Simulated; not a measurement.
**Be12Co: where the electrons are**

For Be12Co at its listed geometry, this session asks how the density differs from that of free atoms, which states sit where and how the density follows a moved atom.

Computed with an electronic-structure code (DFT PBE, scalar-relativistic, plane waves, PAW, unless a step's input says otherwise).

### Step 1. The system as given

It takes space group I4/mmm (No. 139, tetragonal). Conventional cell: a = 7.157 Å, b = 7.157 Å, c = 4.082 Å, α = 90.00°, β = 90.00°, γ = 90.00°. Be (site symmetry 2/m) has 10 Be at 2.04 to 2.17 Å as nearest neighbours. Be (site symmetry m2m) has 13 Be at 2.17 to 2.57 Å and 1 Co at 2.47 Å as nearest neighbours. Be (site symmetry m2m) has 10 Be at 2.08 to 2.33 Å as nearest neighbours. Co (site symmetry 4/mmm) is surrounded by 20 Be at 2.47 to 2.73 Å.

Coordinates:

```
CELL_PARAMETERS angstrom
0.00000 0.00000 4.08197
-3.57869 3.57869 2.04099
-3.57869 -3.57869 2.04099
ATOMIC_POSITIONS crystal
Be 0.00000 0.00000 0.50000
Be 0.50000 0.00000 0.50000
Be 0.50000 0.50000 0.00000
Be 0.00000 0.50000 0.00000
Be 0.00000 0.34549 0.65451
Be 0.00000 0.65451 0.34549
Be 0.65451 0.34549 0.34549
Be 0.34549 0.65451 0.65451
Be 0.50000 0.78718 0.21282
Be 0.50000 0.21282 0.78718
Be 0.71282 0.78718 0.78718
Be 0.28718 0.21282 0.21282
Co 0.00000 0.00000 0.00000
```

The structure comes from the Materials Project (structure only).

### Step 2. Ground state at the listed geometry

File input.yaml:

```yaml
crystal:
  lattice:
    - [0.0, 0.0, 4.08197057]
    - [-3.5786939675, 3.5786939675, 2.040985285]
    - [-3.5786939675, -3.5786939675, 2.040985285]
  atoms:
    - { symbol: Be, position: [0.0, 0.0, 0.5] }
    - { symbol: Be, position: [0.5, 0.0, 0.5] }
    - { symbol: Be, position: [0.5, 0.5, 0.0] }
    - { symbol: Be, position: [0.0, 0.5, 0.0] }
    - { symbol: Be, position: [0.0, 0.34548764, 0.65451236] }
    - { symbol: Be, position: [0.0, 0.65451236, 0.34548764] }
    - { symbol: Be, position: [0.65451236, 0.34548764, 0.34548764] }
    - { symbol: Be, position: [0.34548764, 0.65451236, 0.65451236] }
    - { symbol: Be, position: [0.5, 0.78718488, 0.21281512] }
    - { symbol: Be, position: [0.5, 0.21281512, 0.78718488] }
    - { symbol: Be, position: [0.71281512, 0.78718488, 0.78718488] }
    - { symbol: Be, position: [0.28718488, 0.21281512, 0.21281512] }
    - { symbol: Co, position: [0.0, 0.0, 0.0] }
basis:
  ecutwfc: 420
  fft_grid_basis: typed
kpoints:
  mp_grid: { grid: [10, 10, 10] }
hamiltonian:
  xc: pbe
  pseudopotentials: { kind: paw }
scf:
  occupations: { method: gaussian, width: 0.05 }
output:
  forces: true
  stress: true
  eigenvalues: true
  bader: true
  write_density: true
  volumetric_format: npy
  elf: true
```

Run with:

```
$ dft run input.yaml --threads 4 --pin off --max-ram 8192MiB --backend cpu --events-out ev --progress --plain --runs-dir out
```

What it wrote:

```text
Warning: RAYON_NUM_THREADS=4 ignored (pool sized by the plan → 4); use --threads N
Engine: dft, aarch64-unknown-linux-gnu
Pseudopotentials: kind: paw
Pseudopotential: Be, paw, valence charge 2, recommended cutoff 420 eV (normal), Be.paw
Pseudopotential: Co, paw, valence charge 17, recommended cutoff 420 eV (normal), Co.paw
Functional definition: PBE
  parameter kappa = 0.804
  parameter beta = 0.06672455060314922
  exchange = pbe_x(kappa = kappa, mu = beta*pi^2/3)
  correlation = pbe_c(beta = beta)
Crystal: 13 atoms, lattice volume = 104.556 Å³
Basis set: ecut = 420 eV, 2051 PW (Γ), exchange–correlation on 60×80×80 points (8 copies of the dense FFT grid, shifted against one another)
Bands: 34, of which v1, the nominal top of the filled ones, is band 21 counted from 1 (20 counted from 0)
Symmetry: 16 space group operations
Space group: I4/mmm (ITA 139), of the structure as read, at distance tolerance 4.7e-5 Å
k-points: 102 of 1000
Non-local potential: Be, projectors of the file, l = 0: 2, l = 1: 2, l = 2: 1
Non-local potential: Co, projectors of the file, l = 0: 3, l = 1: 2, l = 2: 3, l = 3: 1
PAW form: soft (Blöchl's): semilocal exchange-correlation on the pseudo side does not see the compensation charge
PAW one-centre angular grid: Be, 110 points (default); XC on 64 Gauss nodes
PAW one-centre angular grid: Co, 590 points (default); XC on 64 Gauss nodes
Initial density: superposition of atomic densities (neutral atoms: chi_scale 0, normalization atom), corrected by the library's trained network
Initial wavefunctions: pseudopotential atomic-orbital guess
Functional: x = pbe(κ = 0.804, μ = 0.2195149727645171), c = pbe(β = 0.06672455060314922)
SCF iter   1: F=—  HF=-6239.810398 eV  |F-HF|=—  |Δ(HF+E_count)|=         —  Δρ=4.14e-3  dr2=1.60e-2  ethr=1.77e-3  ⟨swp⟩=8.0  Hψ=20591  notcnv=0  defer=80
preconditioner: auto → Kerker (q_TF=auto, 2.334 Å⁻¹)  [metal: Δε(μ)=0.002 eV  Ē_g=8.531 eV  σ=0.050 eV  W_gap=0.02  n_scr=16 (ndim 8)  ℏωp=20.9 eV  f_vac=0.000  D(μ)=2.80/eV (n_scr^D=16)]
SCF iter   2: F=—  HF=-6239.807644 eV  |F-HF|=—  |Δ(HF+E_count)|=   2.75e-3  Δρ=2.65e-3  dr2=7.58e-3  ethr=3.90e-5  ⟨swp⟩=1.1  Hψ=4291  notcnv=0  defer=194
SCF iter   3: F=—  HF=-6239.805759 eV  |F-HF|=—  |Δ(HF+E_count)|=   1.88e-3  Δρ=1.13e-3  dr2=9.80e-4  ethr=1.85e-5  ⟨swp⟩=2.3  Hψ=4399  notcnv=0  defer=194
SCF iter   4: F=—  HF=-6239.805697 eV  |F-HF|=—  |Δ(HF+E_count)|=   6.18e-5  Δρ=4.52e-4  dr2=1.76e-4  ethr=2.39e-6  ⟨swp⟩=1.0  Hψ=2747  notcnv=0  defer=194
SCF iter   5: F=—  HF=-6239.805684 eV  |F-HF|=—  |Δ(HF+E_count)|=   1.34e-5  Δρ=4.41e-5  dr2=2.34e-6  ethr=4.29e-7  ⟨swp⟩=1.0  Hψ=2747  notcnv=0  defer=194
SCF iter   6: F=—  HF=-6239.805697 eV  |F-HF|=—  |Δ(HF+E_count)|=   1.27e-5  Δρ=9.84e-6  dr2=6.49e-8  ethr=2.44e-10  ⟨swp⟩=8.4  Hψ=16905  notcnv=0
SCF iter   7: F=-6239.805697 eV  HF=-6239.805697 eV  |F-HF|=3.34e-9  |Δ(HF+E_count)|=   1.13e-8  Δρ=3.25e-6  dr2=4.76e-9  ethr=1.58e-10  ⟨swp⟩=2.0  Hψ=8985  notcnv=0
SCF 1 converged in 7 iterations: F = -6239.805697 eV  dr2 = 4.76e-9
SCF converged after 7 iterations
Free energy (F): -6239.805697 eV
Harris-Foulkes:  -6239.805697 eV  (|F-HF|=3.34e-9)
Internal energy: -6239.802338 eV  (E = F + TS)
E sigma→0 (E₀):  -6239.804018 eV
Entropy (-TS):   -0.003358 eV (-0.258 meV/atom)
Fermi energy:    9.108494 eV
--- Per-component energies (eV) ---
  E_band       = -306.822279
  E_kinetic    = 706.838836
  E_local      = -4705.009863  (includes V_loc(G=0)·N_el)
  E_nonlocal   = 510.525132
  E_hartree    = 2070.905890
  E_xc         = -397.024168
  E_vxc        = -455.568905  (∫ρ·V_xc dr)
  E_paw        = -2230.292121  (= ΣΔE_a)
  E_vpaw       = -505.415489  (= ΣTr[D̂ρ^β])
  E_aug_tail   = 0.000090  (compensation charges beyond the density's cutoff)
  E_ewald      = -2195.746133
  E_smearing   = -0.003358  (= −TS)
  E_closure    = 0.000000  (closes the sum)
  Σ components = -6239.805697   (vs F -6239.805697, Δ=0.00e0)
--- Forces (eV/Å), atoms counted from 1 ---
  atom   1  Be     0.00000000     0.00000000    -0.00000000
  atom   2  Be     0.00000000    -0.00000000     0.00000000
  atom   3  Be     0.00000000     0.00000000     0.00000000
  atom   4  Be     0.00000000     0.00000000     0.00000000
  atom   5  Be    -0.00000000    -0.03880913     0.00000000
  atom   6  Be     0.00000000     0.03880913    -0.00000000
  atom   7  Be     0.03880913     0.00000000    -0.00000000
  atom   8  Be    -0.03880913    -0.00000000     0.00000000
  atom   9  Be     0.00000000    -0.02735159    -0.00000000
  atom  10  Be    -0.00000000     0.02735159     0.00000000
  atom  11  Be     0.02735159     0.00000000     0.00000000
  atom  12  Be    -0.02735159     0.00000000    -0.00000000
  atom  13  Co    -0.00000000    -0.00000000    -0.00000000
  max |Σ_I F_I| component: 2.08e-17 eV/Å
--- Stress (GPa, compression-positive) ---
       -0.079129      -0.000000      -0.000000
       -0.000000      -0.079129      -0.000000
       -0.000000      -0.000000       0.211325
  P = ⅓ Tr σ = 0.0177 GPa (0.177 kbar)
--- Band table (eV; the first three rows and the last of 102) ---
  k-point 0: bands = ["-85.8907", "-49.1932", "-49.1659", "-49.1659", "-1.9174", "1.7542", "2.4867", "2.4867", "2.9263", "5.2430", "5.2430", "5.5833", "5.8226", "5.8226", "6.1758", "6.1758", "6.3048", "6.4338", "6.9692", "7.9859", "8.5835", "9.2936", "9.2936", "10.2801", "11.9552", "12.3503", "14.6083", "14.6954", "15.3199", "15.7690", "15.9868", "15.9868", "17.2530", "17.9211"]
  k-point 1: bands = ["-85.8906", "-49.1932", "-49.1658", "-49.1658", "-1.8737", "1.4352", "2.3631", "2.5197", "3.4719", "5.0565", "5.0674", "5.4196", "5.7366", "5.7588", "6.1664", "6.3992", "6.4688", "6.6374", "6.9246", "8.0191", "8.6516", "9.2720", "9.4331", "10.3983", "12.0274", "12.4211", "14.1707", "14.4843", "15.2018", "15.6411", "16.1005", "16.1019", "16.9212", "17.8350"]
  k-point 2: bands = ["-85.8906", "-49.1932", "-49.1658", "-49.1658", "-1.7430", "0.8212", "2.4374", "2.6173", "4.2987", "4.6653", "4.6785", "5.1750", "5.5574", "5.7043", "6.1393", "6.7865", "6.8153", "6.8271", "6.9641", "8.0761", "8.8508", "9.2037", "9.8080", "10.6379", "12.2448", "12.6727", "13.3985", "14.0511", "14.8240", "15.1916", "15.8410", "16.1322", "16.5441", "17.2788"]
  k-point 101: bands = ["-85.8907", "-49.1936", "-49.1658", "-49.1658", "0.5629", "0.5836", "1.0016", "1.2204", "4.0641", "4.4893", "4.7481", "4.8995", "5.0929", "5.2034", "5.4337", "5.7561", "7.3647", "7.5262", "7.7042", "7.7715", "8.3507", "10.2294", "10.2613", "11.3249", "13.1383", "13.6187", "14.2179", "14.5389", "14.9995", "15.0689", "15.4539", "15.7740", "16.1118", "17.4220"]
--- Bader charges: 13 sites ---
  site symbol  charge [e]  shift [e] shared [e]
     0     Be      0.9060     0.0022    -1.0096
     1     Be      0.9060     0.0022    -1.0096
     2     Be      0.9060     0.0022    -1.0096
     3     Be      0.9060     0.0022    -1.0096
     4     Be      0.9604     0.0020     0.6542
     5     Be      0.9604     0.0020     0.6542
     6     Be      0.9604     0.0020     0.6542
     7     Be      0.9604     0.0020     0.6542
     8     Be      1.0943     0.0012     0.5334
     9     Be      1.0943     0.0012     0.5335
    10     Be      1.0943     0.0012     0.5334
    11     Be      1.0943     0.0012     0.5335
    12     Co     -0.5353     0.0003    -0.7123
  maxima off the nuclei: 4, with 11.3073 electrons
  on the straight line to a nucleus their density falls by 1.8e-2 of itself; PAW files or a low cutoff
  can make one that falls by little (a run on other files and one at a higher cutoff tell): if they did, read the shared
  charge, to which what the maxima have on the atom's side is counted
  estimated error of the sums over rays = 1.1e-3 e
```

Wall time 3.2 min (4 threads of Arm Neoverse N1, shared host); peak memory 0.62 GiB.

### Step 3. The fields of the base run

Axes a, b and c in the maps are those of this run's conventional cell (a, b, c = 7.157, 7.157, 4.082 Å).

Density in a lattice plane of the grid's cell (edges 7.16 and 7.16 Å, at 0.000 of the third edge), which holds Be and Co.

Values in e/Å³, 12 rows by 12 columns:
```
 4.28  0.91  0.24  0.26  0.27  0.25  0.22  0.25  0.27  0.26  0.24  0.91
 0.29  0.24  0.22  0.28  0.31  0.28  0.24  0.28  0.31  0.28  0.22  0.24
 0.25  0.26  0.28  0.35  0.36  0.31  0.12  0.31  0.36  0.35  0.28  0.26
 0.07  0.27  0.31  0.36  0.35  0.30  0.15  0.30  0.35  0.36  0.31  0.27
 0.20  0.25  0.28  0.31  0.30  0.25  0.21  0.25  0.30  0.31  0.28  0.25
 0.23  0.22  0.24  0.12  0.15  0.21  0.18  0.21  0.15  0.12  0.24  0.22
 0.20  0.25  0.28  0.31  0.30  0.25  0.21  0.25  0.30  0.31  0.28  0.25
 0.07  0.27  0.31  0.36  0.35  0.30  0.15  0.30  0.35  0.36  0.31  0.27
 0.25  0.26  0.28  0.35  0.36  0.31  0.12  0.31  0.36  0.35  0.28  0.26
 0.29  0.24  0.22  0.28  0.31  0.28  0.24  0.28  0.31  0.28  0.22  0.24
 4.28  0.91  0.24  0.26  0.27  0.25  0.22  0.25  0.27  0.26  0.24  0.91
55.91  4.27  0.29  0.25  0.07  0.20  0.23  0.20  0.07  0.25  0.29  4.27
```
Columns run along the first of these edges and rows up along the second, over one cell in 12 and 12 even steps from the bottom left corner. Atoms in the plane (fractional): Be at (0.00, 0.35), Be at (0.00, 0.65), Be at (0.65, 0.00), Be at (0.35, 0.00), Be at (0.50, 0.29), Be at (0.50, 0.71), Be at (0.71, 0.50), Be at (0.29, 0.50), Co at (0.00, 0.00).

ELF in the same plane.

Ten even steps from '0' (0.00) to '9' (0.93):
```
973135410025652001453137
221235655556665555653212
122345677765556777654322
445555677763136777655554
345666778740004787766654
004777788730003788777740
003778888751015788887730
014677666664346666677641
445653001355455310035654
666541000144444100014566
445653001355455310035654
014677666664346666677641
003778888751015788887730
004777788730003788777740
345666778740004787766654
445555677763136777655554
122345677765556777654322
221235655556665555653212
973135410025652001453137
994135300014641000353149
```
Columns run along the first of these edges and rows up along the second, over one cell in 24 and 20 even steps from the bottom left corner. Atoms in the plane (fractional): Be at (0.00, 0.35), Be at (0.00, 0.65), Be at (0.65, 0.00), Be at (0.35, 0.00), Be at (0.50, 0.29), Be at (0.50, 0.71), Be at (0.71, 0.50), Be at (0.29, 0.50), Co at (0.00, 0.00).

Both are smooth fields of the valence electrons: close to the nuclei they are not physical.

Maxima of ELF outside the ion cores: 0.78 between the atoms, 1.2 Å from Be; 0.59 on the Be–Be line, 1.1 Å from Be.

The reference for the deformation density is the superposition of neutral spherical atoms (taken from a run stopped after its first cycle, not shown).

Deformation density: the crystal less neutral atoms. These are valence pseudo-densities (PAW): inside the atomic spheres they are not the true ones.

Deformation density in a lattice plane of the grid's cell (edges 5.46 and 5.46 Å, at 0.000 of the third edge), which holds Be and Co.

Ten even steps from ' ' (-256.35 × 10⁻³ e/Å³) to '@' (54.02 × 10⁻³ e/Å³):
```
++##@@%%##############%%##%%%%######%%####%%%%**
@@@@%%%%####%%%%%%##%%%%%%%%%%%%%%%%%%%%######%%
%%%%%%##%%%%%%%%%%%%%%%%%%%%%%%%%%%%%%%%%%%%####
######%%%%%%%%%%%%%%%%%%%%%%%%%%%%%%%%%%%%%%%%##
####%%%%%%%%%%%%%%%%%%%%%%%%%%%%%%%%%%%%%%%%%%%%
####%%%%%%%%%%%%##%%%%%%%%%%%%%%####%%%%%%%%%%##
######%%%%%%%%%%**##%%##############%%%%%%%%####
######%%%%%%%%%%##################%%%%%%%%%%%%##
####%%%%%%%%%%%%%%################%%%%%%%%%%%%##
**##%%%%%%%%%%%%##################%%%%%%%%%%%%##
####%%%%%%%%%%%%################%%%%%%%%%%%%%%##
####%%%%%%%%%%%%##################%%%%%%%%%%####
######%%%%%%%%##############%%##**%%%%%%%%%%####
####%%%%%%%%%%####%%%%%%%%%%%%%%##%%%%%%%%%%%%##
##%%%%%%%%%%%%%%%%%%%%%%%%%%%%%%%%%%%%%%%%%%%%##
####%%%%%%%%%%%%%%%%%%%%%%%%%%%%%%%%%%%%%%%%####
%%####%%%%%%%%%%%%%%%%%%%%%%%%%%%%%%%%%%%%##%%%%
@@%%######%%%%%%%%%%%%%%%%%%%%##%%%%%%####%%%%@@
++**%%%%####%%######%%%%##%%##############%%@@##
  ==@@%%##############******##############%%@@==
```
Columns run along the first of these edges and rows up along the second, over one cell in 24 and 20 even steps from the bottom left corner. Atoms in the plane (fractional): Be at (1.00, 0.50), Be at (0.50, 0.00), Be at (0.35, 0.65), Be at (0.65, 0.35), Co at (0.00, 0.00).

**Where does charge go when the atoms form this crystal?**

Be–Be (2.04 Å): Δρ is +0.03 e/Å³ at the midpoint.
Be–Co (2.47 Å): Δρ is about zero at the midpoint.
Be–Be (2.15 Å): Δρ is about zero at the midpoint.
Outside the cores the largest gain is 0.06 e/Å³, 1.1 Å from a Be nucleus, and the largest loss 0.04 e/Å³, at the edge of the Be core regions.
In all about 0.05 e an atom is rearranged against the free atoms.

(Part 1 of 2 ends here.)
